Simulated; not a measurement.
# C2H8BNO: a spread of methods and bases, part 2 of 2

Gaussian basis; the settings change from run to run. Earlier steps stand in the parts before.

## (7) r2SCAN0/STO-3G

Set apart from the defaults: D3(BJ) dispersion, the search for lower states set to off.

File in.yaml:

```yaml
crystal:
  periodic: [false, false, false]
  atoms:
    - {symbol: C, position_ang: [-1.406000, -0.076951, -0.058905]}
    - {symbol: N, position_ang: [0.031332, -0.104854, 0.052695]}
    - {symbol: C, position_ang: [0.556413, -1.295090, 0.667194]}
    - {symbol: B, position_ang: [0.851331, 0.934881, -0.396536]}
    - {symbol: O, position_ang: [0.282774, 2.044904, -0.974749]}
    - {symbol: H, position_ang: [-1.878198, -0.145171, 0.928926]}
    - {symbol: H, position_ang: [-1.724269, 0.849827, -0.533084]}
    - {symbol: H, position_ang: [-1.769846, -0.920311, -0.658715]}
    - {symbol: H, position_ang: [0.170781, -1.419954, 1.687063]}
    - {symbol: H, position_ang: [1.643953, -1.240745, 0.715305]}
    - {symbol: H, position_ang: [0.279598, -2.192019, 0.098570]}
    - {symbol: H, position_ang: [2.043534, 0.842927, -0.270439]}
    - {symbol: H, position_ang: [0.938898, 2.687854, -1.242426]}
basis:
  gaussian: {orbitals: STO-3G}
hamiltonian: {xc: {name: r2SCAN0}, dispersion: d3bj}
scf: {lower_state_search: off}
```

The run is started by

```bash
$ dft run in.yaml --threads 4 --pin off --events-out ev --progress --plain --max-ram 10444MiB
```

Standard output, shortened:

```text
Warning: the engine holds no damping parameters fitted to this dispersion correction and functional, so the run takes those fitted to r2scan0 beside the three-body term, which d3bj leaves out (hamiltonian.dispersion, under Limitations)
Functional definition: r2SCAN0
  name "r2SCAN0"
  cite "Bursch, Neugebauer, Ehlert & Grimme, J. Chem. Phys. 156, 134105 (2022) doi:10.1063/5.0086040"
  cite "Furness, Kaplan, Ning, Perdew & Sun, J. Phys. Chem. Lett. 11, 8208 (2020) doi:10.1021/acs.jpclett.0c02405"
  cite "Furness, Kaplan, Ning, Perdew & Sun, J. Phys. Chem. Lett. 11, 9248 (2020) doi:10.1021/acs.jpclett.0c03077"
  parent r2scan
[...]
463 factors; integrals over basis functions are off by at most 5.3e-5 eV
[...]
mean field -6334.48672488 eV, -232.7880934701 hartree, gradient 6.1e-6 eV, S^2 0.000000; 0 other end points of the search recorded, 0 dependent functions left out
reference -6334.48672997 eV, -232.7880936572 hartree; 20, 20 occupied and 13, 13 virtual orbitals, 463 factors
Total energy: -6334.56056829 eV, -232.7908071652 hartree
Checks for a lower state left out: stability, starts, cluster_reference, orbital_swaps, neighbouring_geometries, increment
```

Wall time 0.6 s (4 threads of Arm Neoverse V2, shared host).

## (8) MP2/cc-pVTZ-DK

Set apart from the defaults: coordinates scaled by 1.25, relativity set to scalar, high accuracy.

File in.yaml:

```yaml
crystal:
  periodic: [false, false, false]
  atoms:
    - {symbol: C, position_ang: [-1.757500, -0.096188, -0.073632]}
    - {symbol: N, position_ang: [0.039165, -0.131067, 0.065869]}
    - {symbol: C, position_ang: [0.695516, -1.618862, 0.833992]}
    - {symbol: B, position_ang: [1.064163, 1.168601, -0.495670]}
    - {symbol: O, position_ang: [0.353468, 2.556130, -1.218436]}
    - {symbol: H, position_ang: [-2.347747, -0.181463, 1.161157]}
    - {symbol: H, position_ang: [-2.155337, 1.062284, -0.666355]}
    - {symbol: H, position_ang: [-2.212307, -1.150388, -0.823394]}
    - {symbol: H, position_ang: [0.213476, -1.774942, 2.108829]}
    - {symbol: H, position_ang: [2.054941, -1.550932, 0.894132]}
    - {symbol: H, position_ang: [0.349497, -2.740023, 0.123212]}
    - {symbol: H, position_ang: [2.554418, 1.053659, -0.338048]}
    - {symbol: H, position_ang: [1.173622, 3.359817, -1.553032]}
basis:
  gaussian: {orbitals: cc-pVTZ-DK}
hamiltonian: {xc: {name: HF}, pseudopotentials: {relativity: scalar}}
correlation: {method: mp2}
accuracy: high
output: {forces: true}
```

The command is unchanged.

Standard output, shortened:

```text
Functional definition: HF
  name "HF"
  cite "Fock, Z. Phys. 61, 126 (1930) doi:10.1007/BF01340294"
  parent pbe
[...]
4859 factors; integrals over basis functions are off by at most 2.3e-8 eV
[...]
mean field -6371.91076966 eV, -234.1634017488 hartree, gradient 1.5e-8 eV, S^2 0.000000; 0 other end points of the search recorded, 0 dependent functions left out
5 core orbitals not correlated: weight in the atoms' cores, before any rotation towards them, 1.000 or more for the frozen orbitals, at most 0.000 for the correlated occupied ones
reference -6371.91076966 eV, -234.1634017488 hartree; 15, 15 occupied and 242, 242 virtual orbitals, 4859 factors
second order -26.51002406 eV of doubles, -0.00000000 eV of singles
[...]
Total energy: -6398.42079372 eV, -235.1376271640 hartree
Relativity: scalar
[...]
Atom 3 at     1.064163     1.168601    -0.495670 Å, force    -1.443268    -0.238004     0.017495 eV/Å
Atom 4 at     0.353468     2.556130    -1.218436 Å, force     5.115737    -0.811324     0.743213 eV/Å
Atom 5 at    -2.347747    -0.181463     1.161157 Å, force     2.249688     0.282725    -4.103886 eV/Å
Atom 6 at    -2.155337     1.062284    -0.666355 Å, force     1.721176    -3.924411     2.033494 eV/Å
Atom 7 at    -2.212307    -1.150388    -0.823394 Å, force     1.797588     3.518808     2.523898 eV/Å
Atom 8 at     0.213476    -1.774942     2.108829 Å, force     1.511003     0.772262    -4.379973 eV/Å
Atom 9 at     2.054941    -1.550932     0.894132 Å, force    -4.723432     0.032182    -0.339393 eV/Å
Atom 10 at     0.349497    -2.740023     0.123212 Å, force     1.057446     3.990380     2.241144 eV/Å
Atom 11 at     2.554418     1.053659    -0.338048 Å, force    -3.932195     0.214676    -0.372907 eV/Å
Atom 12 at     1.173622     3.359817    -1.553032 Å, force    -3.445231    -4.283680     1.846538 eV/Å
Dipole moment:     0.080875    -0.216053     0.110540 e Å
```

It took 37 s on 4 threads of Arm Neoverse V2, shared host; peak memory 2 GiB.

Largest force 5.799 eV/Å, dipole 1.23 D.

## (9) PBEsol/6-31G

This run has atoms shaken by 0.15 Å, D3(BJ) dispersion, relativity set to scalar.

File in.yaml:

```yaml
crystal:
  periodic: [false, false, false]
  atoms:
    - {symbol: C, position_ang: [-1.224531, -0.383309, -0.010271]}
    - {symbol: N, position_ang: [0.223414, -0.174178, 0.315763]}
    - {symbol: C, position_ang: [0.531143, -1.194656, 0.611776]}
    - {symbol: B, position_ang: [0.829558, 0.674316, -0.303696]}
    - {symbol: O, position_ang: [0.485546, 1.850115, -1.010285]}
    - {symbol: H, position_ang: [-1.719121, -0.375616, 0.551982]}
    - {symbol: H, position_ang: [-1.540276, 1.012000, -0.779772]}
    - {symbol: H, position_ang: [-1.748127, -0.926604, -0.589401]}
    - {symbol: H, position_ang: [0.067726, -1.456537, 1.771147]}
    - {symbol: H, position_ang: [1.285127, -1.024862, 0.637424]}
    - {symbol: H, position_ang: [0.180471, -2.168907, 0.011231]}
    - {symbol: H, position_ang: [1.878941, 0.743532, -0.283851]}
    - {symbol: H, position_ang: [0.958525, 3.032536, -1.331532]}
basis:
  gaussian: {orbitals: 6-31G}
hamiltonian: {xc: {name: PBEsol}, dispersion: d3bj, pseudopotentials: {relativity: scalar}}
output: {forces: true}
```

The command is unchanged.

Standard output, shortened:

```text
Functional definition: PBEsol
  name "PBEsol"
  cite "Perdew et al., Phys. Rev. Lett. 100, 136406 (2008) doi:10.1103/PhysRevLett.100.136406"
  cite "Perdew, Burke & Ernzerhof, Phys. Rev. Lett. 77, 3865 (1996) doi:10.1103/PhysRevLett.77.3865"
  parent pbesol
[...]
843 factors; integrals over basis functions are off by at most 2.0e-4 eV
[...]
mean field -6366.05054857 eV, -233.9480425961 hartree, gradient 2.5e-5 eV, S^2 0.000000; 0 other end points of the search recorded, 0 dependent functions left out
[...]
reference -6366.05057457 eV, -233.9480435513 hartree; 20, 20 occupied and 41, 41 virtual orbitals, 843 factors
Total energy: -6366.14646283 eV, -233.9515673799 hartree
Relativity: scalar
Atom 0 at    -1.224531    -0.383309    -0.010271 Å, force    22.455294    10.853941   -23.768067 eV/Å
[...]
Atom 3 at     0.829558     0.674316    -0.303696 Å, force     4.687876    12.419821    -6.441899 eV/Å
Atom 4 at     0.485546     1.850115    -1.010285 Å, force    -1.582779     4.408617    -1.841650 eV/Å
Atom 5 at    -1.719121    -0.375616     0.551982 Å, force   -22.437521     1.628780    28.806033 eV/Å
Atom 6 at    -1.540276     1.012000    -0.779772 Å, force     0.619065    -3.187773     1.975099 eV/Å
Atom 7 at    -1.748127    -0.926604    -0.589401 Å, force    -1.574072    -5.538480    -6.454705 eV/Å
Atom 8 at     0.067726    -1.456537     1.771147 Å, force     1.301722    -0.341617    -1.935808 eV/Å
Atom 9 at     1.285127    -1.024862     0.637424 Å, force    31.636211     1.304265     2.690489 eV/Å
Atom 10 at     0.180471    -2.168907     0.011231 Å, force     1.021716     1.432078     0.722475 eV/Å
Atom 11 at     1.878941     0.743532    -0.283851 Å, force     5.776895    -0.949945     0.679431 eV/Å
Atom 12 at     0.958525     3.032536    -1.331532 Å, force    -1.239313    -5.580401     1.816538 eV/Å
Dipole moment:    -0.035781     0.143679    -0.091645 e Å
```

It took 0.75 s on 4 threads of Arm Neoverse V2, shared host.

Largest force 39.481 eV/Å, dipole 0.84 D.

## (10) B2GP-PLYP/def2-TZVPP

File in.yaml:

```yaml
crystal:
  periodic: [false, false, false]
  atoms:
    - {symbol: C, position_ang: [-1.406000, -0.076951, -0.058905]}
    - {symbol: N, position_ang: [0.031332, -0.104854, 0.052695]}
    - {symbol: C, position_ang: [0.556413, -1.295090, 0.667194]}
    - {symbol: B, position_ang: [0.851331, 0.934881, -0.396536]}
    - {symbol: O, position_ang: [0.282774, 2.044904, -0.974749]}
    - {symbol: H, position_ang: [-1.878198, -0.145171, 0.928926]}
    - {symbol: H, position_ang: [-1.724269, 0.849827, -0.533084]}
    - {symbol: H, position_ang: [-1.769846, -0.920311, -0.658715]}
    - {symbol: H, position_ang: [0.170781, -1.419954, 1.687063]}
    - {symbol: H, position_ang: [1.643953, -1.240745, 0.715305]}
    - {symbol: H, position_ang: [0.279598, -2.192019, 0.098570]}
    - {symbol: H, position_ang: [2.043534, 0.842927, -0.270439]}
    - {symbol: H, position_ang: [0.938898, 2.687854, -1.242426]}
basis:
  gaussian: {orbitals: def2-TZVPP}
hamiltonian: {xc: {name: B2GP-PLYP}}
output: {forces: true}
```

Same command.

Standard output, shortened:

```text
Functional definition: B2GP-PLYP
  name "B2GP-PLYP"
  cite "Karton, Tarnopolsky, Lamère, Schatz & Martin, J. Phys. Chem. A 112, 12868 (2008) doi:10.1021/jp801805p"
  cite "Becke, Phys. Rev. A 38, 3098 (1988) doi:10.1103/PhysRevA.38.3098"
  cite "Lee, Yang & Parr, Phys. Rev. B 37, 785 (1988) doi:10.1103/PhysRevB.37.785"
[...]
1586 factors; integrals over basis functions are off by at most 1.0e-3 eV
[...]
mean field -6406.04451824 eV, -235.4177938725 hartree, gradient 9.3e-6 eV, S^2 0.000000; 0 other end points of the search recorded, 0 dependent functions left out
5 core orbitals not correlated: weight in the atoms' cores, before any rotation towards them, 1.000 or more for the frozen orbitals, at most 0.000 for the correlated occupied ones
reference -6406.04465355 eV, -235.4177988448 hartree; 15, 15 occupied and 247, 247 virtual orbitals, 1586 factors
[...]
Atom 3 at     0.851331     0.934881    -0.396536 Å, force     0.273331    -0.078926     0.056955 eV/Å
Atom 4 at     0.282774     2.044904    -0.974749 Å, force     0.057707     0.208462    -0.097377 eV/Å
Atom 5 at    -1.878198    -0.145171     0.928926 Å, force     0.078660     0.007666    -0.148730 eV/Å
Atom 6 at    -1.724269     0.849827    -0.533084 Å, force     0.048374    -0.145031     0.074320 eV/Å
Atom 7 at    -1.769846    -0.920311    -0.658715 Å, force     0.062311     0.126055     0.092794 eV/Å
Atom 8 at     0.170781    -1.419954     1.687063 Å, force     0.054836     0.023685    -0.160410 eV/Å
Atom 9 at     1.643953    -1.240745     0.715305 Å, force    -0.168984    -0.016512    -0.003626 eV/Å
Atom 10 at     0.279598    -2.192019     0.098570 Å, force     0.038027     0.143308     0.085829 eV/Å
Atom 11 at     2.043534     0.842927    -0.270439 Å, force    -0.191158     0.021794    -0.023641 eV/Å
Atom 12 at     0.938898     2.687854    -1.242426 Å, force    -0.101050    -0.088120     0.035859 eV/Å
Dipole moment:     0.074078    -0.068296     0.038264 e Å
```

Wall time 14 s (4 threads of Arm Neoverse V2, shared host); peak memory 0.91 GiB.

Largest force 0.363 eV/Å, dipole 0.52 D.

## (11) The runs in one table

```tsv
level	charge	multiplicity	geometry	functions	energy (eV)	time
MP2/def2-TZVP	0	1	shaken	203	-6393.992	5.5 s
rPW86-PBE/cc-pVTZ	0	1	relaxed	262	-6436.450	4.5 s
BLYP/def2-TZVPP	0	1	relaxed	267	-6420.136	1.6 s
BLYP/def2-TZVPP	0	1	relaxed	267	-6420.615	2.9 s
PBE0-DH/6-31G	0	1	shaken	61	-6405.200	1.1 s
r2SCAN0/STO-3G	0	1	relaxed	33	-6334.561	0.6 s
MP2/cc-pVTZ-DK	0	1	scaled	262	-6398.421	37 s
PBEsol/6-31G	0	1	shaken	61	-6366.146	0.75 s
B2GP-PLYP/def2-TZVPP	0	1	relaxed	267	-6416.205	14 s
```

## (12) Summary of results

The summary covers parts 1 to 2.

| quantity | value |
| --- | --- |
| runs | 9 |
| quickest | r2SCAN0/STO-3G, 0.6 s |
| slowest | MP2/cc-pVTZ-DK, 37 s |
| spread of total energies, same state and geometry | 101.9 eV |
| dipole, same state and geometry | 0.36 to 0.52 D |

In words: MP2/cc-pVTZ-DK took 61 times as long as r2SCAN0/STO-3G. The jobs differ in tasks and options as well as level. The totals spread over 102 eV; they can't be compared across methods or bases. At the PBE0-D4/def2-TZVP geometry and in the same state, the sound runs without point charges leave forces up to 0.59 eV/Å (rPW86-PBE/cc-pVTZ), against 62.4 eV/Å where the atoms were moved.
